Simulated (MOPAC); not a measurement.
**CBr2F2 (dibromodifluoromethane): PM6-D3**

Aim: the adiabatic ionisation energy of CBr2F2 (dibromodifluoromethane) at PM6-D3, from 2 runs. 

The calculation is run with MOPAC 23.2.5.

3 further runs of the same task are left out: 3 set aside as unsound or not needed.

**Experimental background.**

From NIST CCCBDB, for the gas: dipole moment 0.66 D.

Active Thermochemical Tables quotes, for the gas at 298.15 K: heat of formation -91.9 kcal/mol.

The results are compared with them further down.

## 1. The molecule

CBr2F2: 5 atoms, total charge 0, spin state singlet. As SMILES, `FC(F)(Br)Br`. All atoms were displaced at random from a relaxed shape. The run starts from this shape.

Bond lengths: F1–C2 1.318 Å, C2–F3 1.347 Å, C2–Br4 1.916 Å, C2–Br5 1.945 Å. Angles: F1–C2–F3 106.5°, F1–C2–Br4 110.3°, F1–C2–Br5 110.2°, F3–C2–Br4 109.3°, F3–C2–Br5 108.6°, Br4–C2–Br5 111.8°.

## 2. A structure relaxation at PM6-D3

Contents of job.mop:

```
PM6-D3 GRADIENTS DISP CYCLES=300 GNORM=0.05 MULLIK EF AUX(PRECISION=6) T=10M THREADS=1
CBr2F2 optimise
FC(F)(Br)Br
F     -0.966183    -0.122773     0.987356
C     -0.007996    -0.072265     0.084161
F      0.918274    -0.975326     0.458496
Br    -0.694520    -0.547331    -1.640830
Br     0.813037     1.690424     0.074751
```

Started as:

```console
$ mopac job.mop
```

job.out:

```text
MOPAC v23.2.5
PM6-D3 CALCULATION RESULTS
[...]
 *  GNORM      - EXIT WHEN GRADIENT NORM DROPS BELOW 0.050
[...]
           Empirical Formula: C F2 Br2  =     5 atoms
      MOLECULAR POINT GROUP   :   C2v
[...]
 CYCLE:     1 TIME:   0.008 TIME LEFT: 10.00M  GRAD.:    67.347 HEAT: -81.87929
[...]
 CYCLE:    13 TIME:   0.008 TIME LEFT: 10.00M  GRAD.:     0.046 HEAT: -85.23027
[...]
     SCF FIELD WAS ACHIEVED
[...]
                              SUM =        -85.23027 KCAL/MOL = FINAL HEAT OF FORMATION
          TOTAL ENERGY            =      -1520.46377 EV
          ELECTRONIC ENERGY       =      -3703.70472 EV
          CORE-CORE REPULSION     =       2183.24095 EV
          COSMO AREA              =        122.15 SQUARE ANGSTROMS
          COSMO VOLUME            =        112.50 CUBIC ANGSTROMS
          GRADIENT NORM           =          0.04569          =       0.02043 PER ATOM
          IONIZATION POTENTIAL    =         11.115823 EV
          HOMO LUMO ENERGIES (EV) =        -11.116 -2.393
          NO. OF FILLED LEVELS    =         16
          MOLECULAR WEIGHT        =        209.8158         POINT GROUP:  C2v
[...]
                             CARTESIAN COORDINATES
   1    F       -0.948129987    -0.176109011     1.057937084
   2    C        0.008276385    -0.091299524     0.111970268
   3    F        0.891949661    -1.015683488     0.537956548
   4   Br       -0.696727354    -0.522102373    -1.689312666
   5   Br        0.812968608     1.718261280     0.039289698
           Empirical Formula: C F2 Br2  =     5 atoms
      MOLECULAR POINT GROUP   :   C2v
[...]
              NET ATOMIC CHARGES AND DIPOLE CONTRIBUTIONS
  ATOM NO.   TYPE          CHARGE      No. of ELECS.   s-Pop       p-Pop       d-Pop
    1          F          -0.121863        7.1219     1.97188     5.14998
    2          C           0.354447        3.6456     1.19871     2.44684
    3          F          -0.121880        7.1219     1.97188     5.15000
    4         Br          -0.055327        7.0553     1.99092     5.05703     0.00737
    5         Br          -0.055377        7.0554     1.99092     5.05708     0.00737
 DIPOLE           X         Y         Z       TOTAL
 POINT-CHG.     0.016     0.224    -0.305     0.379
 HYBRID         0.010     0.144    -0.196     0.244
 SUM            0.026     0.368    -0.501     0.622
[...]
 * JOB ENDED NORMALLY *
[...]
```

It took 0.08 s on 1 thread of Arm Neoverse V1, shared host.

Steps, from the record of the run:

```
step  energy from the first frame kept (eV)  largest force (eV/Å)
   0                                 0.0000                1.6893
   1                                -0.0720                1.8350
   2                                -0.1232                0.4298
   3                                -0.1297                0.7459
   4                                -0.1398                0.2202
   5                                -0.1415                0.2101
   6                                -0.1438                0.1068
   7                                -0.1452                0.0386
   8                                -0.1453                0.0143
   9                                -0.1453                0.0079
  10                                -0.1453                0.0075
  11                                -0.1453                0.0035
  12                                -0.1453                0.0011
```

After the run. Bond lengths: F1–C2 1.348 Å, C2–F3 1.348 Å, C2–Br4 1.982 Å, C2–Br5 1.982 Å. Angles: F1–C2–F3 101.6°, F1–C2–Br4 111.8°, F1–C2–Br5 111.8°, F3–C2–Br4 111.8°, F3–C2–Br5 111.8°, Br4–C2–Br5 108.0°.

## 3. The doublet cation: a structure relaxation at PM6-D3

Contents of calc.mop:

```
PM6-D3 UHF DISP CYCLES=300 CHARGE=1 GNORM=0.05 DOUBLET AUX(PRECISION=6) T=10M THREADS=1
optimise of CBr2F2

F -0.948130 1 -0.176109 1 1.057937 1
C 0.008276 1 -0.091300 1 0.111970 1
F 0.891950 1 -1.015683 1 0.537957 1
Br -0.696727 1 -0.522102 1 -1.689313 1
Br 0.812969 1 1.718261 1 0.039290 1
```

Started as:

```console
$ mopac calc.mop
```

calc.out:

```text
MOPAC v23.2.5
PM6-D3 CALCULATION RESULTS
[...]
 *  GNORM      - EXIT WHEN GRADIENT NORM DROPS BELOW 0.050
[...]
           Empirical Formula: C F2 Br2  =     5 atoms
      MOLECULAR POINT GROUP   :   C2v
[...]
 CYCLE:     1 TIME:   0.008 TIME LEFT: 10.00M  GRAD.:    53.915 HEAT:  165.8189
[...]
 CYCLE:    15 TIME:   0.008 TIME LEFT: 10.00M  GRAD.:     0.042 HEAT:  152.9797
[...]
     SCF FIELD WAS ACHIEVED
[...]
                              SUM =        152.97966 KCAL/MOL = FINAL HEAT OF FORMATION
          TOTAL ENERGY            =      -1510.13827 EV
          ELECTRONIC ENERGY       =      -3701.90085 EV
          CORE-CORE REPULSION     =       2191.76258 EV
          COSMO AREA              =        120.36 SQUARE ANGSTROMS
          COSMO VOLUME            =        110.42 CUBIC ANGSTROMS
          GRADIENT NORM           =          0.04230          =       0.01892 PER ATOM
          IONIZATION POTENTIAL    =         16.710704 EV
          ALPHA SOMO LUMO (EV)    =        -16.711 -8.375
          BETA  SOMO LUMO (EV)    =        -16.944 -9.435
          NO. OF ALPHA ELECTRONS  =         16
          NO. OF BETA  ELECTRONS  =         15
          MOLECULAR WEIGHT        =        209.8158         POINT GROUP:  C2v
[...]
                             CARTESIAN COORDINATES
   1    F       -0.960834908    -0.261246282     1.181812180
   2    C        0.000062138    -0.207737616     0.271497329
   3    F        0.892520702    -1.106897098     0.658643658
   4   Br       -0.575796265    -0.285049801    -1.645689647
   5   Br        0.701139633     1.612343678    -0.185434705
           Empirical Formula: C F2 Br2  =     5 atoms
      MOLECULAR POINT GROUP   :   C2v
[...]
              NET ATOMIC CHARGES AND DIPOLE CONTRIBUTIONS
  ATOM NO.   TYPE          CHARGE      No. of ELECS.   s-Pop       p-Pop       d-Pop
    1          F          -0.004434        7.0044     1.97225     5.03218
    2          C           0.331985        3.6680     1.20660     2.46142
    3          F          -0.004442        7.0044     1.97225     5.03219
    4         Br           0.338413        6.6616     1.98947     4.66235     0.00977
    5         Br           0.338479        6.6615     1.98947     4.66228     0.00977
 DIPOLE           X         Y         Z       TOTAL
 POINT-CHG.     0.006     0.080    -0.108     0.135
 HYBRID         0.022     0.307    -0.418     0.519
 SUM            0.028     0.387    -0.526     0.654
[...]
                    (S**2)  =    0.759865
[...]
 * JOB ENDED NORMALLY *
[...]
```

It took 0.12 s on 1 thread of Arm Neoverse V1, shared host.

Steps, from the record of the run:

```
step  energy from the first frame kept (eV)  largest force (eV/Å)
   0                                 0.0000                1.5717
   1                                -0.0741                2.2546
   2                                -0.3027                1.0093
   3                                -0.4591                1.7829
   4                                -0.4849                1.6687
   5                                -0.5474                0.4324
   6                                -0.5531                0.3667
   7                                -0.5556                0.0877
   8                                -0.5562                0.0560
   9                                -0.5566                0.0295
  10                                -0.5567                0.0149
  11                                -0.5568                0.0159
  12                                -0.5568                0.0079
  13                                -0.5568                0.0038
  14                                -0.5568                0.0010
```

After the run. Bond lengths: F1–C2 1.325 Å, C2–F3 1.325 Å, C2–Br4 2.003 Å, C2–Br5 2.003 Å. Angles: F1–C2–F3 105.1°, F1–C2–Br4 116.6°, F1–C2–Br5 116.6°, F3–C2–Br4 116.6°, F3–C2–Br5 116.6°, Br4–C2–Br5 85.3°.

## 4. Summary of results

At PM6-D3:

```
                                                               quantity           value
                                 run 1, PM6-D3: total energy at the end    -55.87601 Eh
                                           run 1, PM6-D3: dipole moment          0.62 D
                                             run 1, PM6-D3: HOMO energy       -11.12 eV
                                             run 1, PM6-D3: LUMO energy        -2.39 eV
                                           run 1, PM6-D3: HOMO–LUMO gap         8.72 eV
                                       run 1, PM6-D3: dispersion energy    -3.73 kJ/mol
                                       run 1, PM6-D3: heat of formation  -85.2 kcal/mol
                                doublet cation: total energy at the end    -55.49656 Eh
                             doublet cation: HOMO energy (over α and β)       -16.71 eV
                             doublet cation: LUMO energy (over α and β)        -9.44 eV
                                      doublet cation: dispersion energy    -3.32 kJ/mol
                                      doublet cation: heat of formation  153.0 kcal/mol
                                                   doublet cation: ⟨S²⟩           0.760
adiabatic ionisation energy (to the doublet cation, no zero-point term)       10.330 eV
```

**Reading.** The adiabatic ionisation energy (to the doublet cation, no zero-point term) is 10.33 eV (238 kcal/mol). The optimisation (run 1, PM6-D3) took 12 steps and changed the energy by -0.145 eV. The measured dipole moment is 0.66 D (NIST CCCBDB); the computed value is 0.04 D (6 %) too low. The measured heat of formation at 298 K is -91.9 kcal/mol (Active Thermochemical Tables); the method is off by +6.7 kcal/mol. The optimisation (doublet cation) took 14 steps and changed the energy by -0.557 eV.
